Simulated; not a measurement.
# BeBH (singlet): correlated methods under varied settings at angle Be2–B1–H3 = 120.7°

Aim: run BeBH (singlet) at one geometry under a spread of methods and options, and see what each costs and gives.

Computed with an electronic-structure code, Gaussian basis. Level: the settings change from run to run.

12 further runs of the same task are left out: 9 that didn't finish, 3 set aside as unsound or not needed.

### Step 1. The system

The geometry derives from a PBE0/def2-TZVP stationary point (not a proven minimum). One angle is set to the value named; bond lengths are kept.

3 atoms, charge 0, spin multiplicity 1.

Atoms are counted from 1 here; the program's logs count them from 0.

Bond lengths: B1–Be2 1.916 Å, B1–H3 1.211 Å. Angles: Be2–B1–H3 120.7°.

### Step 2. MP2 on RHF/6-31G

Input file in.yaml:

```yaml
crystal:
  periodic: [false, false, false]
  atoms:
    - {symbol: B, position_ang: [0.000000, -0.158204, 0.784986]}
    - {symbol: Be, position_ang: [0.000000, 0.101454, -1.113756]}
    - {symbol: H, position_ang: [0.000000, 0.789745, 1.538669]}
basis:
  gaussian: {orbitals: 6-31G}
magnetization: {spin_polarized: false}
correlation: {method: mp2, electrons: valence}
accuracy: high
```

Command:

```bash
> dft run in.yaml --threads 1 --pin off --events-out ev --progress --plain --max-ram 2393MiB
```

The program printed:

```text
Functional definition: HF
  name "HF"
  cite "Fock, Z. Phys. 61, 126 (1930) doi:10.1007/BF01340294"
  parent pbe
  exchange = exact_x
  correlation = 0
477 factors; integrals over basis functions are off by at most 3.2e-9 eV
mean field evaluation 1: about -1079.2010 eV, gradient 7.7e0 eV
mean field evaluation 2: about -1079.1996 eV, gradient 7.7e0 eV
mean field evaluation 4: about -1079.7300 eV, gradient 9.7e-1 eV
mean field evaluation 8: about -1079.7477 eV, gradient 4.3e-4 eV
mean field evaluation 16: about -1069.3091 eV, gradient 1.1e1 eV
mean field evaluation 32: about -1079.7673 eV, gradient 2.9e-2 eV
mean field -1079.74766607 eV, -39.6799948488 hartree, gradient 1.5e-8 eV, S^2 0.000000; 3 other end points of the search recorded, 0 dependent functions left out; unrestricted orbitals would lower it
unrestricted determinant -1081.36958788 eV, -39.7395993759 hartree, S^2 0.9624
1 core orbitals not correlated: weight in the atoms' cores, before any rotation towards them, 1.000 or more for the frozen orbitals, at most 0.000 for the correlated occupied ones
reference -1079.74766607 eV, -39.6799948488 hartree; 4, 4 occupied and 15, 15 virtual orbitals, 477 factors
second order -2.25460406 eV of doubles, -0.00000000 eV of singles
Total energy: -1082.00227013 eV, -39.7628500199 hartree
```

Wall time 0.21 s (1 thread of Arm Neoverse V1, shared host).

### Step 3. BCCD(T) on RHF/def2-SVP

in.yaml, as its differences from that of step 2:

```diff
@@ -7,5 +7,4 @@
 basis:
-  gaussian: {orbitals: 6-31G}
+  gaussian: {orbitals: def2-SVP}
 magnetization: {spin_polarized: false}
-correlation: {method: mp2, electrons: valence}
-accuracy: high
+correlation: {method: bccd_t, electrons: outside_noble_gas}
```

Launched as before.

The program printed, shortened:

```text
Functional definition: HF
  name "HF"
  cite "Fock, Z. Phys. 61, 126 (1930) doi:10.1007/BF01340294"
  parent pbe
[...]
325 factors; integrals over basis functions are off by at most 1.0e-3 eV
[...]
mean field -1079.14048432 eV, -39.6576813312 hartree, gradient 6.3e-6 eV, S^2 0.000000; 3 other end points of the search recorded, 0 dependent functions left out; unrestricted orbitals would lower it
determinant -1079.14048432 eV, -39.6576813312 hartree, with singles and doubles -1083.19023927 eV, -39.8065070805 hartree
determinant -1077.30794272 eV, -39.5903366694 hartree, with singles and doubles -1080.97584637 eV, -39.7251296424 hartree
unrestricted determinant -1080.74692424 eV, -39.7167169092 hartree, S^2 0.9692
2 core orbitals not correlated: weight in the atoms' cores, before any rotation towards them, 1.000 or more for the frozen orbitals, at most 0.000 for the correlated occupied ones
reference -1079.14048432 eV, -39.6576813312 hartree; 3, 3 occupied and 23, 23 virtual orbitals, 325 factors
second order -2.87677471 eV of doubles, -0.00000000 eV of singles
cycle   1  -4.03013110 eV  change    2.0e-2 eV  update   2.0e-2
[...]
cycle  12  -4.02590383 eV  change    1.2e-7 eV  update   3.7e-6
perturbative correction -0.24967718 eV, -0.0091754670 hartree
Total energy: -1083.41606533 eV, -39.8148060351 hartree
```

Run time: 0.45 s. Hardware: 1 thread of Arm Neoverse V1, shared host.

From the report: correlation -4.2756 eV; largest double amplitude 0.38.

### Step 4. CCSD(T) on RHF/def2-SVP

in.yaml, as its differences from that of step 3:

```diff
@@ -9,2 +9,4 @@
 magnetization: {spin_polarized: false}
-correlation: {method: bccd_t, electrons: outside_noble_gas}
+hamiltonian: {pseudopotentials: {relativity: scalar}}
+correlation: {method: ccsd_t, electrons: outside_noble_gas, diis_vectors: 12}
+scf: {omitted_lower_state_checks: [cluster_reference]}
```

Same command.

The program printed, shortened:

```text
Functional definition: HF
  name "HF"
  cite "Fock, Z. Phys. 61, 126 (1930) doi:10.1007/BF01340294"
  parent pbe
[...]
325 factors; integrals over basis functions are off by at most 1.0e-3 eV
[...]
mean field -1079.37918272 eV, -39.6664533353 hartree, gradient 6.2e-6 eV, S^2 0.000000; 3 other end points of the search recorded, 0 dependent functions left out; unrestricted orbitals would lower it
2 core orbitals not correlated: weight in the atoms' cores, before any rotation towards them, 1.000 or more for the frozen orbitals, at most 0.000 for the correlated occupied ones
reference -1079.37918272 eV, -39.6664533353 hartree; 3, 3 occupied and 23, 23 virtual orbitals, 325 factors
second order -2.87598551 eV of doubles, -0.00000000 eV of singles
cycle   1  -3.48304442 eV  change   -6.1e-1 eV  update   1.2e-1
[...]
cycle  13  -4.04612029 eV  change   -5.2e-6 eV  update   5.3e-6
perturbative correction -0.23515803 eV, -0.0086418982 hartree
Total energy: -1083.66046104 eV, -39.8237874117 hartree
Relativity: scalar
Checks for a lower state left out: cluster_reference
```

Run time: 0.3 s. Hardware: 1 thread of Arm Neoverse V1, shared host.

From the report: correlation -4.2813 eV; T1 0.047; largest double amplitude 0.37.

### Step 5. CASSCF(4,5)/6-31G

Input file in.yaml:

```yaml
crystal:
  periodic: [false, false, false]
  atoms:
    - {symbol: B, position_ang: [0.000000, -0.158204, 0.784986]}
    - {symbol: Be, position_ang: [0.000000, 0.101454, -1.113756]}
    - {symbol: H, position_ang: [0.000000, 0.789745, 1.538669]}
basis:
  gaussian: {orbitals: 6-31G}
correlation: {active_space: {window: {electrons: 4, orbitals: 5}}}
scf: {lower_state_search: light}
output: {forces: true}
```

Launched as before.

The program printed, shortened:

```text
Functional definition: HF
  name "HF"
  cite "Fock, Z. Phys. 61, 126 (1930) doi:10.1007/BF01340294"
  parent pbe
[...]
283 factors; integrals over basis functions are off by at most 2.6e-4 eV
[...]
mean field -1079.74767081 eV, -39.6799950231 hartree, gradient 3.3e-6 eV, S^2 0.000000; 3 other end points of the search recorded, 0 dependent functions left out
reference -1079.74767081 eV, -39.6799950231 hartree; 5, 5 occupied and 15, 15 virtual orbitals, 283 factors
state -1081.95400040 eV, -39.7610761401 hartree
[...]
Total energy: -1081.95400040 eV, -39.7610761401 hartree
Atom 0 at     0.000000    -0.158204     0.784986 Å, force    -0.000000     0.074271    -0.285575 eV/Å
Atom 1 at     0.000000     0.101454    -1.113756 Å, force     0.000000    -0.124019    -0.003290 eV/Å
Atom 2 at     0.000000     0.789745     1.538669 Å, force     0.000000     0.049749     0.288865 eV/Å
Dipole moment:     0.000000    -0.060002    -0.057645 e Å
```

It took 0.54 s on 1 thread of Arm Neoverse V1, shared host.

From the report: 100 determinants; active occupations 1.98, 1.47, 0.53, 0.02, 0.00.

### Step 6. CASSCF(2,8)/6-31G

in.yaml, as its differences from that of step 5:

```diff
@@ -8,4 +8,4 @@
   gaussian: {orbitals: 6-31G}
-correlation: {active_space: {window: {electrons: 4, orbitals: 5}}}
-scf: {lower_state_search: light}
+correlation: {active_space: {window: {electrons: 2, orbitals: 8}, states: [{multiplicity: 1, weights: [0.5, 1, 0.5, 1]}, {multiplicity: 3, weights: [1]}]}}
+accuracy: high
 output: {forces: true}
```

Launched as before.

The program printed, shortened:

```text
Functional definition: HF
  name "HF"
  cite "Fock, Z. Phys. 61, 126 (1930) doi:10.1007/BF01340294"
  parent pbe
[...]
477 factors; integrals over basis functions are off by at most 3.2e-9 eV
[...]
mean field -1079.74766607 eV, -39.6799948488 hartree, gradient 1.5e-8 eV, S^2 0.000000; 3 other end points of the search recorded, 0 dependent functions left out
reference -1079.74766607 eV, -39.6799948488 hartree; 5, 5 occupied and 15, 15 virtual orbitals, 477 factors
state -1081.44841072 eV, -39.7424960617 hartree
state -1080.20925384 eV, -39.6969578866 hartree
state -1079.09054005 eV, -39.6558459132 hartree
state -1079.01879726 eV, -39.6532094140 hartree
state -1081.24529659 eV, -39.7350317553 hartree
[...]
Total energy: -1080.18570577 eV, -39.6960925108 hartree
Atom 0 at     0.000000    -0.158204     0.784986 Å, force    -0.000000     1.640216    -1.390220 eV/Å
Atom 1 at     0.000000     0.101454    -1.113756 Å, force    -0.000000    -0.720376     0.934660 eV/Å
Atom 2 at     0.000000     0.789745     1.538669 Å, force     0.000000    -0.919840     0.455560 eV/Å
Dipole moment:     0.000795     0.051197    -0.234272 e Å
```

It took 2.6 s on 1 thread of Arm Neoverse V1, shared host.

From the report: 64 determinants; active occupations (of the averaged states) 0.82, 0.60, 0.43, 0.08, 0.07, 0.00, 0.00, 0.00.

### Step 7. CCSD(T) on RHF/cc-pVDZ

Input file in.yaml:

```yaml
crystal:
  periodic: [false, false, false]
  atoms:
    - {symbol: B, position_ang: [0.000000, -0.158204, 0.784986]}
    - {symbol: Be, position_ang: [0.000000, 0.101454, -1.113756]}
    - {symbol: H, position_ang: [0.000000, 0.789745, 1.538669]}
basis:
  gaussian: {orbitals: cc-pVDZ, fitting: {mean_field: def2-universal-jkfit}}
magnetization: {spin_polarized: false}
correlation: {method: ccsd_t, electrons: outside_noble_gas}
scf: {omitted_lower_state_checks: [cluster_reference]}
```

Launched as before.

The program printed, shortened:

```text
Functional definition: HF
  name "HF"
  cite "Fock, Z. Phys. 61, 126 (1930) doi:10.1007/BF01340294"
  parent pbe
[...]
144 factors; integrals over basis functions are off by at most 3.1e-1 eV
[...]
mean field -1080.33937460 eV, -39.7017397361 hartree, gradient 1.4e-6 eV, S^2 0.000000; 2 other end points of the search recorded, 0 dependent functions left out; unrestricted orbitals would lower it
2 core orbitals not correlated: weight in the atoms' cores, before any rotation towards them, 1.000 or more for the frozen orbitals, at most 0.000 for the correlated occupied ones
reference -1080.33937460 eV, -39.7017397361 hartree; 3, 3 occupied and 28, 28 virtual orbitals, 144 factors
second order -3.02861404 eV of doubles, -0.00000000 eV of singles
cycle   1  -3.64757647 eV  change   -6.2e-1 eV  update   1.1e-1
[...]
cycle  14  -4.17469796 eV  change    7.6e-8 eV  update   1.6e-6
perturbative correction -0.23776968 eV, -0.0087378745 hartree
Total energy: -1084.75184224 eV, -39.8638949310 hartree
Checks for a lower state left out: cluster_reference
```

Wall time 0.21 s (1 thread of Arm Neoverse V1, shared host).

From the report: correlation -4.4125 eV; T1 0.040; largest double amplitude 0.35.

### Step 8. CASSCF(4,7)/def2-mTZVP

Input file in.yaml:

```yaml
crystal:
  periodic: [false, false, false]
  atoms:
    - {symbol: B, position_ang: [0.000000, -0.158204, 0.784986]}
    - {symbol: Be, position_ang: [0.000000, 0.101454, -1.113756]}
    - {symbol: H, position_ang: [0.000000, 0.789745, 1.538669]}
basis:
  gaussian: {orbitals: def2-mTZVP}
hamiltonian: {pseudopotentials: {relativity: none}}
correlation: {active_space: {window: {electrons: 4, orbitals: 7}, states: [{multiplicity: 1, weights: [0.5, 1, 1]}, {multiplicity: 3, weights: [1]}], root: 2}}
```

Launched as before.

The program printed:

```text
Functional definition: HF
  name "HF"
  cite "Fock, Z. Phys. 61, 126 (1930) doi:10.1007/BF01340294"
  parent pbe
  exchange = exact_x
  correlation = 0
612 factors; integrals over basis functions are off by at most 2.0e-7 eV
mean field evaluation 1: about -1079.6230 eV, gradient 8.9e0 eV
mean field evaluation 2: about -1079.6217 eV, gradient 8.9e0 eV
mean field evaluation 4: about -1080.2889 eV, gradient 1.4e0 eV
mean field evaluation 8: about -1080.3204 eV, gradient 1.3e-3 eV
mean field evaluation 16: about -1078.2741 eV, gradient 1.5e0 eV
mean field -1080.32036650 eV, -39.7010412013 hartree, gradient 2.2e-6 eV, S^2 0.000000; 2 other end points of the search recorded, 0 dependent functions left out
reference -1080.32036650 eV, -39.7010412013 hartree; 5, 5 occupied and 28, 28 virtual orbitals, 612 factors
state -1082.55402314 eV, -39.7831265688 hartree
state -1081.37770223 eV, -39.7398975730 hartree
state -1080.67332857 eV, -39.7140123184 hartree
state -1082.39233239 eV, -39.7771845435 hartree
Total energy: -1080.67332857 eV, -39.7140123184 hartree
```

It took 1.3 s on 1 thread of Arm Neoverse V1, shared host.

From the report: 441 determinants; active occupations (of the averaged states) 1.92, 1.00, 0.64, 0.30, 0.10, 0.02, 0.02.

### Step 9. CCSD(T) on UHF/6-31G

Input file in.yaml:

```yaml
crystal:
  periodic: [false, false, false]
  atoms:
    - {symbol: B, position_ang: [0.000000, -0.158204, 0.784986]}
    - {symbol: Be, position_ang: [0.000000, 0.101454, -1.113756]}
    - {symbol: H, position_ang: [0.000000, 0.789745, 1.538669]}
basis:
  gaussian: {orbitals: 6-31G}
magnetization: {spin_polarized: true, initial_magnetization: 0}
hamiltonian: {pseudopotentials: {relativity: scalar}}
correlation: {method: ccsd_t, electrons: outside_noble_gas}
scf: {lower_state_search: off}
output: {forces: true}
```

The command is unchanged.

The program printed, shortened:

```text
Functional definition: HF
  name "HF"
  cite "Fock, Z. Phys. 61, 126 (1930) doi:10.1007/BF01340294"
  parent pbe
[...]
283 factors; integrals over basis functions are off by at most 2.6e-4 eV
[...]
mean field -1081.61263640 eV, -39.7485312442 hartree, gradient 4.0e-6 eV, S^2 0.962203; 2 other end points of the search recorded, 0 dependent functions left out
2 core orbitals not correlated: weight in the atoms' cores, before any rotation towards them, 1.000 or more for the frozen orbitals, at most 0.000 for the correlated occupied ones
reference -1081.61263640 eV, -39.7485312442 hartree; 3, 3 occupied and 15, 15 virtual orbitals, 283 factors
second order -1.22206341 eV of doubles, -0.00000000 eV of singles
cycle   1  -1.54771120 eV  change   -3.3e-1 eV  update   5.8e-2
[...]
cycle  27  -1.81560537 eV  change   -1.9e-7 eV  update   3.4e-7
perturbative correction -0.05387939 eV, -0.0019800310 hartree
[...]
Total energy: -1083.48212116 eV, -39.8172335420 hartree
Relativity: scalar
Atom 0 at     0.000000    -0.158204     0.784986 Å, force     0.000000    -0.012888    -0.079371 eV/Å
Atom 1 at     0.000000     0.101454    -1.113756 Å, force     0.000000    -0.087510    -0.242030 eV/Å
Atom 2 at     0.000000     0.789745     1.538669 Å, force     0.000000     0.100398     0.321402 eV/Å
Dipole moment:    -0.000000    -0.024227     0.024995 e Å
Checks for a lower state left out: starts, cluster_reference, orbital_swaps, neighbouring_geometries, increment
```

It took 0.54 s on 1 thread of Arm Neoverse V1, shared host.

From the report: ⟨S²⟩ of the determinant 0.962 (pure singlet: 0.00); correlation -1.8695 eV; T1 0.049; largest double amplitude 0.13. The determinant is far from a pure spin state, so its energy mixes those of several spin states (harmless only where they are near-degenerate, as at dissociation).

### Step 10. NEVPT2(6,7)/6-31G

Input file in.yaml:

```yaml
crystal:
  periodic: [false, false, false]
  atoms:
    - {symbol: B, position_ang: [0.000000, -0.158204, 0.784986]}
    - {symbol: Be, position_ang: [0.000000, 0.101454, -1.113756]}
    - {symbol: H, position_ang: [0.000000, 0.789745, 1.538669]}
basis:
  gaussian: {orbitals: 6-31G}
correlation: {method: sc_nevpt2, electrons: all, active_space: {window: {electrons: 6, orbitals: 7}}}
scf: {lower_state_search: light}
```

Same command.

The program printed, shortened:

```text
Functional definition: HF
  name "HF"
  cite "Fock, Z. Phys. 61, 126 (1930) doi:10.1007/BF01340294"
  parent pbe
[...]
283 factors; integrals over basis functions are off by at most 2.6e-4 eV
[...]
mean field -1079.74767081 eV, -39.6799950231 hartree, gradient 3.3e-6 eV, S^2 0.000000; 3 other end points of the search recorded, 0 dependent functions left out; unrestricted orbitals would lower it
reference -1079.74767081 eV, -39.6799950231 hartree; 5, 5 occupied and 15, 15 virtual orbitals, 283 factors
state -1082.42283325 eV, -39.7783054295 hartree
state -1082.42283325 eV, -39.7783054295 hartree; corrected -1083.01646316 eV, -39.8001209263 hartree
state -1082.04196441 eV, -39.7643087577 hartree
state -1082.04196441 eV, -39.7643087577 hartree; corrected -1082.91958331 eV, -39.7965606574 hartree
state -1082.42283325 eV, -39.7783054295 hartree; corrected -1083.01646316 eV, -39.8001209263 hartree
Total energy: -1083.01646316 eV, -39.8001209263 hartree
```

Wall time 2.1 s (1 thread of Arm Neoverse V1, shared host).

From the report: 625 determinants; active occupations 1.98, 1.97, 1.52, 0.47, 0.03, 0.02, 0.02.

### Step 11. All runs side by side

Where basis and cores are those of an earlier FCI/6-31G run (-1083.3348 eV), and the state is the same kind, the miss against it is given.

```csv
level,correlated,functions,energy (eV),from FCI (meV),time
MP2 on RHF/6-31G,valence,20,-1082.0023,,0.21 s
BCCD(T) on RHF/def2-SVP,outside noble gas,28,-1083.4161,,0.45 s
CCSD(T) on RHF/def2-SVP (relativity set),outside noble gas,28,-1083.6605,,0.3 s
"CASSCF(4,5)/6-31G",,20,-1081.9540,1380.8,0.54 s
"CASSCF(2,8)/6-31G (mean of several states)",,20,-1080.1857,,2.6 s
CCSD(T) on RHF/cc-pVDZ,outside noble gas,33,-1084.7518,,0.21 s
"CASSCF(4,7)/def2-mTZVP (excited root 2 of an average)",,33,-1080.6733,,1.3 s
CCSD(T) on UHF/6-31G (relativity set),outside noble gas,20,-1083.4821,,0.54 s
"NEVPT2(6,7)/6-31G",all,20,-1083.0165,,2.1 s
```

### Step 12. Summary of results

| quantity | value |
| --- | --- |
| runs | 9 |
| quickest | MP2 on RHF/6-31G, 0.21 s |
| slowest | CASSCF(2,8)/6-31G (mean of several states), 2.6 s |

In words: Total energies in different bases, with other cores or another treatment of relativity can't be set against each other. CASSCF(2,8)/6-31G (mean of several states) took 13 times as long as MP2 on RHF/6-31G; the jobs differ in more than the method. Hartree-Fock, CASSCF and CASCI lack dynamic correlation by design.
